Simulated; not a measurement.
# GeH₈OSi₂: single points with varied inputs

How do the results and run time of GeH₈OSi₂ respond when the settings are drawn wide?

Method: the settings change from run to run; program: unnamed code, Gaussian basis.

**1. The relaxed structure**

The structure was relaxed beforehand with PBE0-D4 in a triple-zeta def2 set.

SMILES `[OH][GeH]([SiH3])[SiH3]`, 12 atoms, charge 0, spin multiplicity 1.

Atoms are counted from 1 here; the program's logs count them from 0.

Bond lengths: O1–Ge2 1.799 Å, O1–H5 0.960 Å, Ge2–Si3 2.382 Å, Ge2–Si4 2.393 Å, Ge2–H6 1.550 Å, Si3–H7 1.488 Å, Si3–H8 1.486 Å, Si3–H9 1.485 Å, Si4–H10 1.489 Å, Si4–H11 1.486 Å, Si4–H12 1.488 Å. Angles: Ge2–O1–H5 112.2°, O1–Ge2–Si3 104.2°, O1–Ge2–Si4 109.3°, O1–Ge2–H6 108.5°, Si3–Ge2–Si4 113.9°, Si3–Ge2–H6 111.2°, Si4–Ge2–H6 109.4°, Ge2–Si3–H7 108.5°, Ge2–Si3–H8 109.7°, Ge2–Si3–H9 110.8°, H7–Si3–H8 108.9°, H7–Si3–H9 109.2°, H8–Si3–H9 109.6°, Ge2–Si4–H10 110.0°, Ge2–Si4–H11 110.1°, Ge2–Si4–H12 110.0°, H10–Si4–H11 108.8°, H10–Si4–H12 108.8° and more.

As a file:

```xyz
12

O    -1.6245    1.3954   -0.2040
Ge    0.0032    0.7146    0.1468
Si   -0.3681   -0.7904    1.9550
Si    0.8658   -0.3327   -1.8239
H    -1.5924    2.0900   -0.8657
H     0.9423    1.8739    0.5678
H     0.9321   -1.4082    2.3309
H    -1.3060   -1.8612    1.5301
H    -0.9272   -0.0740    3.1300
H     0.8674    0.6338   -2.9560
H     0.0245   -1.5014   -2.1920
H     2.2599   -0.7945   -1.5849
```

**2. wPBEh/cc-pVTZ-DK**

Options: unrestricted orbitals, atoms shaken by 0.15 Å.

File in.yaml:

```yaml
crystal:
  periodic: [false, false, false]
  atoms:
    - {symbol: O, position_ang: [-1.588780, 1.338056, -0.247023]}
    - {symbol: Ge, position_ang: [0.100734, 0.599978, 0.438647]}
    - {symbol: Si, position_ang: [-0.322048, -0.845864, 1.759873]}
    - {symbol: Si, position_ang: [1.061161, -0.141149, -1.529269]}
    - {symbol: H, position_ang: [-1.502648, 1.927982, -0.780937]}
    - {symbol: H, position_ang: [0.765095, 1.627711, 0.579239]}
    - {symbol: H, position_ang: [0.878542, -1.508738, 2.455263]}
    - {symbol: H, position_ang: [-1.625038, -1.637572, 1.434700]}
    - {symbol: H, position_ang: [-0.743689, -0.071457, 3.324696]}
    - {symbol: H, position_ang: [0.852282, 0.456517, -3.119193]}
    - {symbol: H, position_ang: [0.237287, -1.531040, -2.480300]}
    - {symbol: H, position_ang: [2.504276, -0.697685, -1.523491]}
basis:
  gaussian: {orbitals: cc-pVTZ-DK}
magnetization: {spin_polarized: true, initial_magnetization: 0}
hamiltonian: {xc: {name: wPBEh}}
output: {forces: true}
```

Launch:

```bash
dft run in.yaml --threads 4 --pin off --events-out ev --progress --plain --max-ram 10444MiB
```

The program printed, shortened:

```text
Functional definition: wPBEh
  name "wPBEh"
  cite "Heyd, Scuseria & Ernzerhof, J. Chem. Phys. 118, 8207 (2003) doi:10.1063/1.1564060"
  cite "Krukau, Vydrov, Izmaylov & Scuseria, J. Chem. Phys. 125, 224106 (2006) doi:10.1063/1.2404663"
  cite "Heyd & Scuseria, J. Chem. Phys. 120, 7274 (2004) doi:10.1063/1.1668634"
  cite "Ernzerhof & Perdew, J. Chem. Phys. 109, 3313 (1998) doi:10.1063/1.476928"
  cite "Perdew, Burke & Ernzerhof, Phys. Rev. Lett. 77, 3865 (1996) doi:10.1103/PhysRevLett.77.3865"
  parent pbe
[...]
1635 factors; their error is unknown
137 factors; integrals over basis functions are off by at most 6.2e-7 eV
[...]
mean field -75059.52027523 eV, -2758.3864929444 hartree, gradient 2.1e-5 eV, S^2 0.000000; 0 other end points of the search recorded, 0 dependent functions left out
[...]
reference -75059.52032738 eV, -2758.3864948609 hartree; 38, 38 occupied and 215, 215 virtual orbitals, 1635 factors
Total energy: -75059.52032738 eV, -2758.3864948609 hartree
Relativity: scalar
Atom 0 at    -1.588780     1.338056    -0.247023 Å, force    -0.101181   -12.356950    11.237155 eV/Å
Atom 1 at     0.100734     0.599978     0.438647 Å, force    -6.063085    -1.264241    -7.180335 eV/Å
Atom 2 at    -0.322048    -0.845864     1.759873 Å, force    -2.908694    -4.401334     8.298384 eV/Å
Atom 3 at     1.061161    -0.141149    -1.529269 Å, force    -0.348340    -3.022261    -5.703627 eV/Å
Atom 4 at    -1.502648     1.927982    -0.780937 Å, force     2.040695    11.034643   -10.022246 eV/Å
Atom 5 at     0.765095     1.627711     0.579239 Å, force     5.471737     8.275431     1.852866 eV/Å
Atom 6 at     0.878542    -1.508738     2.455263 Å, force    -0.519999    -0.068301    -1.043136 eV/Å
Atom 7 at    -1.625038    -1.637572     1.434700 Å, force     1.295434     0.322345     0.061342 eV/Å
Atom 8 at    -0.743689    -0.071457     3.324696 Å, force     0.388331    -0.859124    -2.456906 eV/Å
Atom 9 at     0.852282     0.456517    -3.119193 Å, force     0.460974     0.226459     2.524704 eV/Å
Atom 10 at     0.237287    -1.531040    -2.480300 Å, force     1.016521     1.600565     2.136785 eV/Å
Atom 11 at     2.504276    -0.697685    -1.523491 Å, force    -0.732393     0.512767     0.295017 eV/Å
Dipole moment:     0.377191     0.123858     0.327782 e Å
```

Run time: 9 s. Hardware: 4 threads of Intel Xeon at 2.60GHz, shared host; peak memory 1.2 GiB.

Largest force 16.703 eV/Å, dipole 2.47 D, ⟨S²⟩ 0.000.

**3. SPW92/6-31G***

Options: charge +1, multiplicity 2, atoms shaken by 0.03 Å.

File in.yaml:

```yaml
crystal:
  periodic: [false, false, false]
  atoms:
    - {symbol: O, position_ang: [-1.613318, 1.408823, -0.194206]}
    - {symbol: Ge, position_ang: [-0.000484, 0.732123, 0.162250]}
    - {symbol: Si, position_ang: [-0.397391, -0.804630, 1.923187]}
    - {symbol: Si, position_ang: [0.826920, -0.272387, -1.820860]}
    - {symbol: H, position_ang: [-1.605872, 2.080420, -0.868315]}
    - {symbol: H, position_ang: [0.924408, 1.840730, 0.592361]}
    - {symbol: H, position_ang: [0.922326, -1.406593, 2.334521]}
    - {symbol: H, position_ang: [-1.369947, -1.861255, 1.529648]}
    - {symbol: H, position_ang: [-0.898870, -0.085345, 3.082412]}
    - {symbol: H, position_ang: [0.868736, 0.568687, -2.951153]}
    - {symbol: H, position_ang: [-0.014391, -1.500044, -2.263589]}
    - {symbol: H, position_ang: [2.319147, -0.806662, -1.567059]}
basis:
  gaussian: {orbitals: "6-31G*"}
total_charge: 1
magnetization: {spin_polarized: true, initial_magnetization: 1}
hamiltonian: {xc: {name: SPW92}}
```

Same command.

The program printed:

```text
Functional definition: SPW92
  name "SPW92"
  cite "Dirac, Proc. Camb. Phil. Soc. 26, 376 (1930) doi:10.1017/S0305004100016108"
  cite "Slater, Phys. Rev. 81, 385 (1951) doi:10.1103/PhysRev.81.385"
  cite "Perdew & Wang, Phys. Rev. B 45, 13244 (1992) doi:10.1103/PhysRevB.45.13244"
  exchange = slater_x
  correlation = pw_c
1270 factors; their error is unknown
mean field evaluation 1: about -74254.3921 eV, gradient 5.8e1 eV
mean field evaluation 2: about -74093.2621 eV, gradient 1.5e2 eV
mean field evaluation 4: about -74261.7185 eV, gradient 3.0e1 eV
mean field evaluation 8: about -74267.3448 eV, gradient 4.1e-1 eV
mean field evaluation 16: about -74267.2611 eV, gradient 1.2e-3 eV
mean field evaluation 32: about -74265.4668 eV, gradient 5.0e0 eV
mean field -74267.26111243 eV, -2729.2715057243 hartree, gradient 3.6e-5 eV, S^2 0.751045; 6 other end points of the search recorded, 0 dependent functions left out
reference -74267.26115669 eV, -2729.2715073506 hartree; 38, 37 occupied and 66, 67 virtual orbitals, 1270 factors
Total energy: -74267.26115669 eV, -2729.2715073506 hartree
```

Run time: 1.6 s. Hardware: 4 threads of Intel Xeon at 2.60GHz, shared host.

⟨S²⟩ 0.751.

**4. LC-wPBE/STO-3G**

Set apart from the defaults: charge -1, multiplicity 2, a grid of angular degree 47, relativity set to none.

File in.yaml:

```yaml
crystal:
  periodic: [false, false, false]
  atoms:
    - {symbol: O, position_ang: [-1.624463, 1.395423, -0.204011]}
    - {symbol: Ge, position_ang: [0.003233, 0.714583, 0.146803]}
    - {symbol: Si, position_ang: [-0.368119, -0.790432, 1.954952]}
    - {symbol: Si, position_ang: [0.865820, -0.332731, -1.823893]}
    - {symbol: H, position_ang: [-1.592401, 2.090046, -0.865655]}
    - {symbol: H, position_ang: [0.942310, 1.873927, 0.567754]}
    - {symbol: H, position_ang: [0.932052, -1.408244, 2.330864]}
    - {symbol: H, position_ang: [-1.306022, -1.861223, 1.530093]}
    - {symbol: H, position_ang: [-0.927194, -0.074015, 3.130045]}
    - {symbol: H, position_ang: [0.867370, 0.633804, -2.955972]}
    - {symbol: H, position_ang: [0.024503, -1.501428, -2.192038]}
    - {symbol: H, position_ang: [2.259913, -0.794513, -1.584942]}
basis:
  gaussian: {orbitals: STO-3G, final_grid: {core_spheres: 20, valence_spheres: 16, degree: 47}}
total_charge: -1
magnetization: {spin_polarized: true, initial_magnetization: 1}
hamiltonian: {xc: {name: LC-wPBE}, pseudopotentials: {relativity: none}}
output: {forces: true}
```

Launched as before.

The program printed, shortened:

```text
Functional definition: LC-wPBE
  name "LC-wPBE"
  cite "Vydrov & Scuseria, J. Chem. Phys. 125, 234109 (2006) doi:10.1063/1.2409292"
  cite "Heyd & Scuseria, J. Chem. Phys. 120, 7274 (2004) doi:10.1063/1.1668634"
  cite "Ernzerhof & Perdew, J. Chem. Phys. 109, 3313 (1998) doi:10.1063/1.476928"
  cite "Perdew, Burke & Ernzerhof, Phys. Rev. Lett. 77, 3865 (1996) doi:10.1103/PhysRevLett.77.3865"
  parent pbe
[...]
550 factors; integrals over basis functions are off by at most 3.9e-5 eV
246 factors; integrals over basis functions are off by at most 1.6e-6 eV
[...]
mean field -73564.84587300 eV, -2703.4582217891 hartree, gradient 1.1e-5 eV, S^2 0.759458; 2 other end points of the search recorded, 0 dependent functions left out
[...]
reference -73564.84587300 eV, -2703.4582217894 hartree; 39, 38 occupied and 10, 11 virtual orbitals, 550 factors
[...]
Atom 2 at    -0.368119    -0.790432     1.954952 Å, force    -1.139660     0.876708     1.459800 eV/Å
Atom 3 at     0.865820    -0.332731    -1.823893 Å, force     0.074492     1.117787    -1.791277 eV/Å
Atom 4 at    -1.592401     2.090046    -0.865655 Å, force     0.804952     2.297885    -2.290417 eV/Å
Atom 5 at     0.942310     1.873927     0.567754 Å, force    -1.860461    -0.832118    -0.636300 eV/Å
Atom 6 at     0.932052    -1.408244     2.330864 Å, force    -1.156095     0.138810     0.053959 eV/Å
Atom 7 at    -1.306022    -1.861223     1.530093 Å, force     0.729450     0.324213     0.846359 eV/Å
Atom 8 at    -0.927194    -0.074015     3.130045 Å, force     0.127498    -1.511754     0.669114 eV/Å
Atom 9 at     0.867370     0.633804    -2.955972 Å, force     0.627133    -1.300474    -0.763386 eV/Å
Atom 10 at     0.024503    -1.501428    -2.192038 Å, force     0.981934     0.562031    -0.220216 eV/Å
Atom 11 at     2.259913    -0.794513    -1.584942 Å, force    -0.927385     0.016993    -0.688771 eV/Å
Dipole moment:    -0.010879     0.328937    -0.104421 e Å
```

Run time: 2.6 s. Hardware: 4 threads of Intel Xeon at 2.60GHz, shared host.

Largest force 4.063 eV/Å, ⟨S²⟩ 0.759.

**5. r2SCAN0/def2-mTZVP**

Options: D3(BJ) with three-body dispersion, high accuracy.

in.yaml: that of step 4 with these lines changed.

```diff
@@ -16,6 +16,5 @@
 basis:
-  gaussian: {orbitals: STO-3G, final_grid: {core_spheres: 20, valence_spheres: 16, degree: 47}}
-total_charge: -1
-magnetization: {spin_polarized: true, initial_magnetization: 1}
-hamiltonian: {xc: {name: LC-wPBE}, pseudopotentials: {relativity: none}}
+  gaussian: {orbitals: def2-mTZVP}
+hamiltonian: {xc: {name: r2SCAN0}, dispersion: d3bjatm}
+accuracy: high
 output: {forces: true}
```

Launched as before.

The program printed, shortened:

```text
Functional definition: r2SCAN0
  name "r2SCAN0"
  cite "Bursch, Neugebauer, Ehlert & Grimme, J. Chem. Phys. 156, 134105 (2022) doi:10.1063/5.0086040"
  cite "Furness, Kaplan, Ning, Perdew & Sun, J. Phys. Chem. Lett. 11, 8208 (2020) doi:10.1021/acs.jpclett.0c02405"
  cite "Furness, Kaplan, Ning, Perdew & Sun, J. Phys. Chem. Lett. 11, 9248 (2020) doi:10.1021/acs.jpclett.0c03077"
  parent r2scan
[...]
2595 factors; integrals over basis functions are off by at most 1.8e-8 eV
[...]
mean field -74448.20127486 eV, -2735.9209340477 hartree, gradient 8.7e-8 eV, S^2 0.000000; 0 other end points of the search recorded, 0 dependent functions left out
[...]
reference -74448.20127581 eV, -2735.9209340828 hartree; 38, 38 occupied and 90, 90 virtual orbitals, 2595 factors
Total energy: -74448.29882900 eV, -2735.9245190963 hartree
[...]
Atom 2 at    -0.368119    -0.790432     1.954952 Å, force     0.002357     0.016164     0.001349 eV/Å
Atom 3 at     0.865820    -0.332731    -1.823893 Å, force    -0.010485     0.020571     0.001679 eV/Å
Atom 4 at    -1.592401     2.090046    -0.865655 Å, force    -0.029070    -0.025339     0.034388 eV/Å
Atom 5 at     0.942310     1.873927     0.567754 Å, force    -0.068764    -0.075537    -0.025364 eV/Å
Atom 6 at     0.932052    -1.408244     2.330864 Å, force    -0.082520     0.030753    -0.016946 eV/Å
Atom 7 at    -1.306022    -1.861223     1.530093 Å, force     0.056831     0.063826     0.028189 eV/Å
Atom 8 at    -0.927194    -0.074015     3.130045 Å, force     0.033152    -0.048310    -0.070142 eV/Å
Atom 9 at     0.867370     0.633804    -2.955972 Å, force     0.002345    -0.063281     0.066510 eV/Å
Atom 10 at     0.024503    -1.501428    -2.192038 Å, force     0.055871     0.068038     0.021396 eV/Å
Atom 11 at     2.259913    -0.794513    -1.584942 Å, force    -0.081183     0.021011    -0.020951 eV/Å
Dipole moment:     0.226055     0.068317    -0.107459 e Å
```

It took 8 s on 4 threads of Intel Xeon at 2.60GHz, shared host; peak memory 0.75 GiB.

Largest force 0.165 eV/Å, dipole 1.25 D.

[end of part 1 of 2]
